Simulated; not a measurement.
# CH5FN2OW: one molecule under many settings

Aim: run CH5FN2OW under a spread of inputs, and see what each costs and gives.

Method: the settings change from run to run; program: unnamed code, Gaussian basis.

### 1 The geometry

An earlier PBE0-D4 in a triple-zeta def2 set relaxation fixed the geometry. W takes a core potential in def2 sets; no spin-orbit term is included.

SMILES `C[O][W](=[NH])(=[NH])[F]`, 11 atoms, charge 0, spin multiplicity 1.

Atoms are counted from 1 here; the program's logs count them from 0.

Bond lengths: C1–O2 1.405 Å, C1–H7 1.094 Å, C1–H8 1.094 Å, C1–H9 1.093 Å, O2–W3 1.870 Å, W3–N4 1.745 Å, W3–N5 1.749 Å, W3–F6 1.879 Å, N4–H10 1.006 Å, N5–H11 1.008 Å. Angles: O2–C1–H7 109.6°, O2–C1–H8 111.1°, O2–C1–H9 108.7°, H7–C1–H8 109.3°, H7–C1–H9 108.8°, H8–C1–H9 109.3°, C1–O2–W3 136.7°, O2–W3–N4 108.6°, O2–W3–N5 107.2°, O2–W3–F6 112.1°, N4–W3–N5 110.9°, N4–W3–F6 109.1°, N5–W3–F6 108.8°, W3–N4–H10 160.6°, W3–N5–H11 153.0°.

Geometry (Å):

```
C    -0.20430   -1.24958    1.54058
O     0.24422   -0.00387    1.07058
W     0.03066    1.02451   -0.47624
N     1.59265    1.23615   -1.22549
N    -1.05597    0.15237   -1.53282
F    -0.70839    2.71216   -0.10760
H     0.60838   -1.97879    1.47984
H    -1.05638   -1.60781    0.95564
H    -0.50391   -1.14247    2.58601
H     2.34281    1.16612   -1.89223
H    -1.28979   -0.30879   -2.39829
```

### 2 r2SCAN/def2-TZVPP

This run has rVV10 dispersion.

Contents of in.yaml:

```yaml
crystal:
  periodic: [false, false, false]
  atoms:
    - {symbol: C, position_ang: [-0.204304, -1.249578, 1.540578]}
    - {symbol: O, position_ang: [0.244218, -0.003873, 1.070583]}
    - {symbol: W, position_ang: [0.030659, 1.024513, -0.476242]}
    - {symbol: N, position_ang: [1.592654, 1.236149, -1.225490]}
    - {symbol: N, position_ang: [-1.055966, 0.152369, -1.532824]}
    - {symbol: F, position_ang: [-0.708385, 2.712157, -0.107596]}
    - {symbol: H, position_ang: [0.608381, -1.978791, 1.479841]}
    - {symbol: H, position_ang: [-1.056375, -1.607814, 0.955639]}
    - {symbol: H, position_ang: [-0.503909, -1.142473, 2.586012]}
    - {symbol: H, position_ang: [2.342810, 1.166123, -1.892227]}
    - {symbol: H, position_ang: [-1.289793, -0.308790, -2.398285]}
basis:
  gaussian: {orbitals: def2-TZVPP}
hamiltonian: {xc: {name: r2SCAN}, dispersion: rvv10}
```

On the command line:

```sh
$ dft run in.yaml --threads 4 --pin off --events-out ev --progress --plain --max-ram 11315MiB
```

Output:

```text
Functional definition: r2SCAN+rVV10
  name "r2SCAN+rVV10"
  cite "Furness, Kaplan, Ning, Perdew & Sun, J. Phys. Chem. Lett. 11, 8208 (2020) doi:10.1021/acs.jpclett.0c02405"
  cite "Furness, Kaplan, Ning, Perdew & Sun, J. Phys. Chem. Lett. 11, 9248 (2020) doi:10.1021/acs.jpclett.0c03077"
  cite "Vydrov & Van Voorhis, J. Chem. Phys. 133, 244103 (2010) doi:10.1063/1.3521275"
  cite "Sabatini, Gorni & de Gironcoli, Phys. Rev. B 87, 041108(R) (2013) doi:10.1103/PhysRevB.87.041108"
  cite "Ning et al., Phys. Rev. B 106, 075422 (2022) doi:10.1103/PhysRevB.106.075422"
  parent "r2scan"
  parameter k0 = 0.174
  parameter k1 = 0.065
  parameter a1 = 4.9479
  exchange = r2scan_x(k0 = k0, k1 = k1, a1 = a1)
  correlation = r2scan_c + rvv10(11.95, 0.0093)
1427 factors; their error is unknown
mean field evaluation 1: about -10663.1580 eV, gradient 1.2e2 eV
mean field evaluation 2: about -10458.6227 eV, gradient 3.1e2 eV
mean field evaluation 4: about -10687.1018 eV, gradient 4.3e1 eV
mean field evaluation 8: about -10690.6681 eV, gradient 1.5e0 eV
mean field evaluation 16: about -10690.6595 eV, gradient 4.1e-3 eV
mean field -10690.65950079 eV, -392.8744902647 hartree, gradient 2.3e-5 eV, S^2 0.000000; 0 other end points of the search recorded, 0 dependent functions left out
reference -10690.65951408 eV, -392.8744907531 hartree; 28, 28 occupied and 253, 253 virtual orbitals, 1427 factors
Total energy: -10690.65951408 eV, -392.8744907531 hartree
```

Wall time 9 s (4 threads of Arm Neoverse V2, shared host); peak memory 0.44 GiB.

### 3 RPA/def2-SVP

Options: high accuracy.

in.yaml, as its differences from that of step 2:

```diff
@@ -15,3 +15,5 @@
 basis:
-  gaussian: {orbitals: def2-TZVPP}
-hamiltonian: {xc: {name: r2SCAN}, dispersion: rvv10}
+  gaussian: {orbitals: def2-SVP}
+hamiltonian: {xc: {name: HF}}
+correlation: {method: rpa}
+accuracy: high
```

The command is unchanged.

Output:

```text
Functional definition: HF
  name "HF"
  cite "Fock, Z. Phys. 61, 126 (1930) doi:10.1007/BF01340294"
  parent pbe
  exchange = exact_x
  correlation = 0
2981 factors; integrals over basis functions are off by at most 1.0e-8 eV
mean field evaluation 1: about -10607.5028 eV, gradient 6.9e1 eV
mean field evaluation 2: about -10607.7357 eV, gradient 7.0e1 eV
mean field evaluation 4: about -10617.0821 eV, gradient 9.3e0 eV
mean field evaluation 8: about -10617.3120 eV, gradient 8.8e-1 eV
mean field evaluation 16: about -10617.3149 eV, gradient 1.0e-6 eV
mean field -10617.31491294 eV, -390.1791263759 hartree, gradient 1.7e-8 eV, S^2 0.000000; 0 other end points of the search recorded, 0 dependent functions left out
5 core orbitals not correlated: weight in the atoms' cores, before any rotation towards them, 1.000 or more for the frozen orbitals, at most 0.000 for the correlated occupied ones
reference -10617.31491294 eV, -390.1791263759 hartree; 23, 23 occupied and 99, 99 virtual orbitals, 2981 factors
Total energy: -10651.98634438 eV, -391.4532779804 hartree
```

Wall time 9.5 s (4 threads of Arm Neoverse V2, shared host); peak memory 0.99 GiB.

### 4 revPBE/def2-mTZVPP

Set apart from the defaults: atoms shaken by 0.03 Å, finite nuclei.

Contents of in.yaml:

```yaml
crystal:
  periodic: [false, false, false]
  atoms:
    - {symbol: C, position_ang: [-0.211869, -1.236919, 1.515781]}
    - {symbol: O, position_ang: [0.226808, -0.009344, 1.056273]}
    - {symbol: W, position_ang: [0.013601, 1.070109, -0.505176]}
    - {symbol: N, position_ang: [1.615474, 1.295403, -1.242083]}
    - {symbol: N, position_ang: [-1.057686, 0.141034, -1.522203]}
    - {symbol: F, position_ang: [-0.630127, 2.682304, -0.137542]}
    - {symbol: H, position_ang: [0.624175, -1.935937, 1.523993]}
    - {symbol: H, position_ang: [-1.023028, -1.574502, 0.946158]}
    - {symbol: H, position_ang: [-0.503885, -1.090850, 2.586376]}
    - {symbol: H, position_ang: [2.356541, 1.145450, -1.892915]}
    - {symbol: H, position_ang: [-1.278171, -0.325449, -2.439117]}
basis:
  gaussian: {orbitals: def2-mTZVPP, nuclear_model: gaussian}
hamiltonian: {xc: {name: revPBE}}
output: {forces: true}
```

Launched as before.

Output (excerpt; [...] marks lines left out):

```text
Functional definition: revPBE
  name "revPBE"
  cite "Zhang & Yang, Phys. Rev. Lett. 80, 890 (1998) doi:10.1103/PhysRevLett.80.890"
  cite "Perdew, Burke & Ernzerhof, Phys. Rev. Lett. 77, 3865 (1996) doi:10.1103/PhysRevLett.77.3865"
[...]
1427 factors; their error is unknown
[...]
mean field -10693.78409965 eV, -392.9893171549 hartree, gradient 6.1e-5 eV, S^2 0.000000; 0 other end points of the search recorded, 0 dependent functions left out
[...]
reference -10693.78414910 eV, -392.9893189723 hartree; 28, 28 occupied and 148, 148 virtual orbitals, 1427 factors
Total energy: -10693.78414910 eV, -392.9893189723 hartree
Atom 0 at    -0.211869    -1.236919     1.515781 Å, force     0.835254     0.200009     2.135982 eV/Å
Atom 1 at     0.226808    -0.009344     1.056273 Å, force     0.685968     1.658403    -0.457385 eV/Å
Atom 2 at     0.013601     1.070109    -0.505176 Å, force     3.056013    -4.022305     0.403344 eV/Å
Atom 3 at     1.615474     1.295403    -1.242083 Å, force    -0.474783     0.173063     0.430105 eV/Å
Atom 4 at    -1.057686     0.141034    -1.522203 Å, force    -1.511363    -1.148582    -2.485851 eV/Å
Atom 5 at    -0.630127     2.682304    -0.137542 Å, force    -1.998202     4.456726     0.911037 eV/Å
Atom 6 at     0.624175    -1.935937     1.523993 Å, force     0.227271    -0.511408    -0.172335 eV/Å
Atom 7 at    -1.023028    -1.574502     0.946158 Å, force    -1.543213    -0.942973    -0.969947 eV/Å
Atom 8 at    -0.503885    -1.090850     2.586376 Å, force    -0.132502    -0.251098    -0.383529 eV/Å
Atom 9 at     2.356541     1.145450    -1.892915 Å, force     0.578929    -0.135042    -0.588756 eV/Å
Atom 10 at    -1.278171    -0.325449    -2.439117 Å, force     0.276627     0.523207     1.177336 eV/Å
Dipole moment:    -0.033024    -0.448965    -0.093611 e Å
```

Wall time 2.5 s (4 threads of Arm Neoverse V2, shared host).

Largest force 5.068 eV/Å, dipole 2.21 D.

### 5 BLYP/def2-SVPD

Options: finite nuclei, D4 dispersion.

Contents of in.yaml:

```yaml
crystal:
  periodic: [false, false, false]
  atoms:
    - {symbol: C, position_ang: [-0.204304, -1.249578, 1.540578]}
    - {symbol: O, position_ang: [0.244218, -0.003873, 1.070583]}
    - {symbol: W, position_ang: [0.030659, 1.024513, -0.476242]}
    - {symbol: N, position_ang: [1.592654, 1.236149, -1.225490]}
    - {symbol: N, position_ang: [-1.055966, 0.152369, -1.532824]}
    - {symbol: F, position_ang: [-0.708385, 2.712157, -0.107596]}
    - {symbol: H, position_ang: [0.608381, -1.978791, 1.479841]}
    - {symbol: H, position_ang: [-1.056375, -1.607814, 0.955639]}
    - {symbol: H, position_ang: [-0.503909, -1.142473, 2.586012]}
    - {symbol: H, position_ang: [2.342810, 1.166123, -1.892227]}
    - {symbol: H, position_ang: [-1.289793, -0.308790, -2.398285]}
basis:
  gaussian: {orbitals: def2-SVPD, nuclear_model: gaussian}
hamiltonian: {xc: {name: BLYP}, dispersion: d4}
output: {forces: true}
```

Same command.

Output (excerpt; [...] marks lines left out):

```text
Functional definition: BLYP
  name "BLYP"
  cite "Becke, Phys. Rev. A 38, 3098 (1988) doi:10.1103/PhysRevA.38.3098"
  cite "Lee, Yang & Parr, Phys. Rev. B 37, 785 (1988) doi:10.1103/PhysRevB.37.785"
[...]
1525 factors; their error is unknown
[...]
mean field -10683.71668508 eV, -392.6193464935 hartree, gradient 1.9e-5 eV, S^2 0.000000; 0 other end points of the search recorded, 0 dependent functions left out
[...]
reference -10683.71710169 eV, -392.6193618036 hartree; 28, 28 occupied and 153, 153 virtual orbitals, 1525 factors
Total energy: -10684.26437083 eV, -392.6394735735 hartree
Atom 0 at    -0.204304    -1.249578     1.540578 Å, force    -0.049569    -0.246636     0.144557 eV/Å
Atom 1 at     0.244218    -0.003873     1.070583 Å, force     0.331450    -0.030899     0.599409 eV/Å
Atom 2 at     0.030659     1.024513    -0.476242 Å, force    -0.197004     0.390089     0.716596 eV/Å
Atom 3 at     1.592654     1.236149    -1.225490 Å, force     1.131633     0.190976    -0.424357 eV/Å
Atom 4 at    -1.055966     0.152369    -1.532824 Å, force    -0.868854    -0.622666    -0.561123 eV/Å
Atom 5 at    -0.708385     2.712157    -0.107596 Å, force    -0.477623     1.103047     0.204159 eV/Å
Atom 6 at     0.608381    -1.978791     1.479841 Å, force     0.361172    -0.352790    -0.017401 eV/Å
Atom 7 at    -1.056375    -1.607814     0.955639 Å, force    -0.380986    -0.162189    -0.255714 eV/Å
Atom 8 at    -0.503909    -1.142473     2.586012 Å, force    -0.142492     0.030729     0.477870 eV/Å
Atom 9 at     2.342810     1.166123    -1.892227 Å, force     0.434464    -0.033498    -0.379970 eV/Å
Atom 10 at    -1.289793    -0.308790    -2.398285 Å, force    -0.142191    -0.266164    -0.504025 eV/Å
Dipole moment:     0.065876    -0.590505    -0.068752 e Å
```

It took 3.4 s on 4 threads of Arm Neoverse V2, shared host.

Largest force 1.224 eV/Å, dipole 2.87 D.

### 6 RPBE/def2-TZVP

This run has density fitting with def2-universal-jkfit.

in.yaml, as its differences from that of step 5:

```diff
@@ -15,4 +15,3 @@
 basis:
-  gaussian: {orbitals: def2-SVPD, nuclear_model: gaussian}
-hamiltonian: {xc: {name: BLYP}, dispersion: d4}
-output: {forces: true}
+  gaussian: {orbitals: def2-TZVP, fitting: {mean_field: def2-universal-jkfit}}
+hamiltonian: {xc: {name: RPBE}}
```

The command is unchanged.

Output:

```text
Functional definition: RPBE
  name "RPBE"
  cite "Hammer, Hansen & Nørskov, Phys. Rev. B 59, 7413 (1999) doi:10.1103/PhysRevB.59.7413"
  cite "Perdew, Burke & Ernzerhof, Phys. Rev. Lett. 77, 3865 (1996) doi:10.1103/PhysRevLett.77.3865"
  parameter kappa = 0.804
  parameter beta = 0.06672455060314922
  exchange = rpbe_x(kappa = kappa, mu = beta*pi^2/3)
  correlation = pbe_c(beta = beta)
700 factors; integrals over basis functions are off by at most 1.6e0 eV
mean field evaluation 1: about -10666.6659 eV, gradient 1.3e2 eV
mean field evaluation 2: about -10409.4236 eV, gradient 3.3e2 eV
mean field evaluation 4: about -10692.5746 eV, gradient 5.3e1 eV
mean field evaluation 8: about -10697.7916 eV, gradient 2.9e0 eV
mean field evaluation 16: about -10697.8045 eV, gradient 2.8e-4 eV
mean field -10697.80452420 eV, -393.1370650319 hartree, gradient 7.1e-5 eV, S^2 0.000000; 0 other end points of the search recorded, 0 dependent functions left out
reference -10697.80457118 eV, -393.1370667585 hartree; 28, 28 occupied and 197, 197 virtual orbitals, 700 factors
Total energy: -10697.80457118 eV, -393.1370667585 hartree
```

Wall time 2.4 s (4 threads of Arm Neoverse V2, shared host); peak memory 0.3 GiB.

### 7 SPW92/def2-SVP

Set apart from the defaults: charge +1, multiplicity 2, atoms shaken by 0.15 Å.

Contents of in.yaml:

```yaml
crystal:
  periodic: [false, false, false]
  atoms:
    - {symbol: C, position_ang: [-0.451224, -1.330038, 1.138009]}
    - {symbol: O, position_ang: [0.282227, -0.123873, 1.286751]}
    - {symbol: W, position_ang: [-0.048340, 0.826966, -0.491918]}
    - {symbol: N, position_ang: [1.644518, 1.232346, -0.981721]}
    - {symbol: N, position_ang: [-1.130490, 0.176822, -1.895895]}
    - {symbol: F, position_ang: [-0.821283, 2.643275, -0.272710]}
    - {symbol: H, position_ang: [0.561697, -1.993672, 1.594761]}
    - {symbol: H, position_ang: [-0.757117, -1.847224, 0.903279]}
    - {symbol: H, position_ang: [-0.758236, -1.378263, 2.701792]}
    - {symbol: H, position_ang: [2.432235, 1.116423, -2.188704]}
    - {symbol: H, position_ang: [-1.030054, -0.239391, -2.359203]}
basis:
  gaussian: {orbitals: def2-SVP}
total_charge: 1
magnetization: {spin_polarized: true, initial_magnetization: 1}
hamiltonian: {xc: {name: SPW92}}
```

Launched as before.

Output:

```text
Functional definition: SPW92
  name "SPW92"
  cite "Dirac, Proc. Camb. Phil. Soc. 26, 376 (1930) doi:10.1017/S0305004100016108"
  cite "Slater, Phys. Rev. 81, 385 (1951) doi:10.1103/PhysRev.81.385"
  cite "Perdew & Wang, Phys. Rev. B 45, 13244 (1992) doi:10.1103/PhysRevB.45.13244"
  exchange = slater_x
  correlation = pw_c
1390 factors; their error is unknown
mean field evaluation 1: about -10530.4347 eV, gradient 1.1e2 eV
mean field evaluation 2: about -10187.6880 eV, gradient 2.3e2 eV
mean field evaluation 4: about -10556.4292 eV, gradient 7.1e1 eV
mean field evaluation 8: about -10580.0994 eV, gradient 8.6e0 eV
mean field evaluation 16: about -10580.4799 eV, gradient 7.4e-1 eV
mean field evaluation 32: about -10580.4071 eV, gradient 2.8e-4 eV
mean field evaluation 64: about -10579.4949 eV, gradient 3.7e0 eV
mean field -10580.40708782 eV, -388.8227888197 hartree, gradient 5.9e-6 eV, S^2 0.755132; 8 other end points of the search recorded, 0 dependent functions left out
reference -10580.40715252 eV, -388.8227911975 hartree; 28, 27 occupied and 99, 100 virtual orbitals, 1390 factors
Total energy: -10580.40715252 eV, -388.8227911975 hartree
```

Wall time 3.6 s (4 threads of Arm Neoverse V2, shared host).

⟨S²⟩ 0.755.

### 8 wPBEh/ANO-RCC-VTZP

Contents of in.yaml:

```yaml
crystal:
  periodic: [false, false, false]
  atoms:
    - {symbol: C, position_ang: [-0.204304, -1.249578, 1.540578]}
    - {symbol: O, position_ang: [0.244218, -0.003873, 1.070583]}
    - {symbol: W, position_ang: [0.030659, 1.024513, -0.476242]}
    - {symbol: N, position_ang: [1.592654, 1.236149, -1.225490]}
    - {symbol: N, position_ang: [-1.055966, 0.152369, -1.532824]}
    - {symbol: F, position_ang: [-0.708385, 2.712157, -0.107596]}
    - {symbol: H, position_ang: [0.608381, -1.978791, 1.479841]}
    - {symbol: H, position_ang: [-1.056375, -1.607814, 0.955639]}
    - {symbol: H, position_ang: [-0.503909, -1.142473, 2.586012]}
    - {symbol: H, position_ang: [2.342810, 1.166123, -1.892227]}
    - {symbol: H, position_ang: [-1.289793, -0.308790, -2.398285]}
basis:
  gaussian: {orbitals: ANO-RCC-VTZP}
hamiltonian: {xc: {name: wPBEh}}
output: {forces: true}
```

Same command.

Output (excerpt; [...] marks lines left out):

```text
Functional definition: wPBEh
  name "wPBEh"
  cite "Heyd, Scuseria & Ernzerhof, J. Chem. Phys. 118, 8207 (2003) doi:10.1063/1.1564060"
  cite "Krukau, Vydrov, Izmaylov & Scuseria, J. Chem. Phys. 125, 224106 (2006) doi:10.1063/1.2404663"
  cite "Heyd & Scuseria, J. Chem. Phys. 120, 7274 (2004) doi:10.1063/1.1668634"
  cite "Ernzerhof & Perdew, J. Chem. Phys. 109, 3313 (1998) doi:10.1063/1.476928"
  cite "Perdew, Burke & Ernzerhof, Phys. Rev. Lett. 77, 3865 (1996) doi:10.1103/PhysRevLett.77.3865"
  parent pbe
[...]
2676 factors; their error is unknown
136 factors; integrals over basis functions are off by at most 8.0e-7 eV
[...]
mean field -448196.31179200 eV, -16470.9106599845 hartree, gradient 5.3e-5 eV, S^2 0.000000; 0 other end points of the search recorded, 0 dependent functions left out
[...]
Atom 1 at     0.244218    -0.003873     1.070583 Å, force    -0.011231     0.168728    -0.199322 eV/Å
Atom 2 at     0.030659     1.024513    -0.476242 Å, force     0.057032    -0.104903    -0.202576 eV/Å
Atom 3 at     1.592654     1.236149    -1.225490 Å, force    -0.274713    -0.012549     0.169915 eV/Å
Atom 4 at    -1.055966     0.152369    -1.532824 Å, force     0.171513     0.170544     0.199202 eV/Å
Atom 5 at    -0.708385     2.712157    -0.107596 Å, force     0.092007    -0.212018    -0.036960 eV/Å
Atom 6 at     0.608381    -1.978791     1.479841 Å, force    -0.035090     0.037086     0.004695 eV/Å
Atom 7 at    -1.056375    -1.607814     0.955639 Å, force     0.037518     0.019896     0.025949 eV/Å
Atom 8 at    -0.503909    -1.142473     2.586012 Å, force     0.016371    -0.002001    -0.048142 eV/Å
Atom 9 at     2.342810     1.166123    -1.892227 Å, force    -0.044070    -0.004421     0.018052 eV/Å
Atom 10 at    -1.289793    -0.308790    -2.398285 Å, force     0.024308     0.022590     0.032445 eV/Å
Dipole moment:     0.072208    -0.608751    -0.088482 e Å
```

It took 47 s on 4 threads of Arm Neoverse V2, shared host; peak memory 2.6 GiB.

Largest force 0.323 eV/Å, dipole 2.97 D.

### 9 All runs side by side

| level | charge | multiplicity | geometry | functions | energy (eV) | time |
| --- | --- | --- | --- | --- | --- | --- |
| r2SCAN/def2-TZVPP | 0 | 1 | relaxed | 281 | -10690.660 | 9 s |
| RPA/def2-SVP | 0 | 1 | relaxed | 127 | -10651.986 | 9.5 s |
| revPBE/def2-mTZVPP | 0 | 1 | shaken | 176 | -10693.784 | 2.5 s |
| BLYP/def2-SVPD | 0 | 1 | relaxed | 181 | -10684.264 | 3.4 s |
| RPBE/def2-TZVP | 0 | 1 | relaxed | 225 | -10697.805 | 2.4 s |
| SPW92/def2-SVP | 1 | 2 | shaken | 127 | -10580.407 | 3.6 s |
| wPBEh/ANO-RCC-VTZP | 0 | 1 | relaxed | 324 | -448196.312 | 47 s |

### 10 Summary of results

```
                                         quantity                     value
                                             runs                         7
                                         quickest     RPBE/def2-TZVP, 2.4 s
                                          slowest  wPBEh/ANO-RCC-VTZP, 47 s
spread of total energies, same state and geometry               437544.3 eV
                  dipole, same state and geometry            2.87 to 2.97 D
```

In words: wPBEh/ANO-RCC-VTZP took 20 times as long as RPBE/def2-TZVP. The jobs differ in tasks and options as well as level. Total energies at one charge and spin differ by 437544 eV between levels, so only differences within one level mean anything. Some of these runs are scalar-relativistic and others not, which shifts the totals of all-electron atoms past neon by several eV an atom and more; core potentials, where a basis has them, take the core out of the total altogether. At the PBE0-D4/def2-TZVP geometry and in the same state, the sound runs without point charges leave forces up to 1.22 eV/Å (BLYP/def2-SVPD), against 5.1 eV/Å where the atoms were moved.
